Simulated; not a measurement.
# InHO2: the cost of one run

Method: DFT PBE, scalar-relativistic, plane waves, PAW.

### Step 1. Starting point

It takes space group Pnnm (No. 58, orthorhombic). Conventional cell: a = 4.524 Å, b = 5.281 Å, c = 3.289 Å, α = 90.00°, β = 90.00°, γ = 90.00°. Around In (site symmetry 2/m) lie 6 O at 2.19 Å. H (site symmetry 2/m) has 2 O at 1.21 Å as nearest neighbours. O (site symmetry m) is surrounded by 1 H at 1.21 Å.

Coordinates:

```cif
data_structure
_symmetry_space_group_name_H-M 'P 1'
_symmetry_Int_Tables_number 1
_cell_length_a 4.5239
_cell_length_b 5.2806
_cell_length_c 3.2885
_cell_angle_alpha 90.000
_cell_angle_beta 90.000
_cell_angle_gamma 90.000
_cell_volume 78.56
loop_
_atom_site_label
_atom_site_type_symbol
_atom_site_fract_x
_atom_site_fract_y
_atom_site_fract_z
_atom_site_occupancy
In1 In 0.50000 0.50000 0.50000 1
In2 In 0.00000 0.00000 0.00000 1
H1 H 0.50000 0.00000 0.50000 1
H2 H 0.00000 0.50000 0.00000 1
O1 O 0.27966 0.86937 0.50000 1
O2 O 0.72034 0.13063 0.50000 1
O3 O 0.22034 0.36937 0.00000 1
O4 O 0.77966 0.63063 0.00000 1
```

The structure comes from the Materials Project (structure only).

### Step 2. A first look at the start

input.yaml reads:

```yaml
crystal:
  lattice:
    - [4.52393272, 0.0, 0.0]
    - [0.0, 5.28057867, 0.0]
    - [0.0, 0.0, 3.28850539]
  atoms:
    - { symbol: In, position: [0.5, 0.5, 0.5] }
    - { symbol: In, position: [0.0, 0.0, 0.0] }
    - { symbol: H, position: [0.5, 0.0, 0.5] }
    - { symbol: H, position: [0.0, 0.5, 0.0] }
    - { symbol: O, position: [0.27965593, 0.86936863, 0.5] }
    - { symbol: O, position: [0.72034407, 0.13063137, 0.5] }
    - { symbol: O, position: [0.22034407, 0.36936863, 0.0] }
    - { symbol: O, position: [0.77965593, 0.63063137, 0.0] }
basis:
  ecutwfc: 420
kpoints:
  mp_grid: { grid: [4, 4, 6] }
hamiltonian:
  xc: pbe
scf:
  occupations: { method: gaussian, width: 0.1 }
output:
  forces: true
  stress: true
  eigenvalues: true
```

On the command line:

```
$ dft run input.yaml --threads 4 --pin off --max-ram 5120MiB --backend cpu --events-out ev --progress --plain --runs-dir out
```

What time and memory should one allow on 4 threads of an Arm CPU, shared host?

About 1.3 s, with a peak of 0.41 GiB.
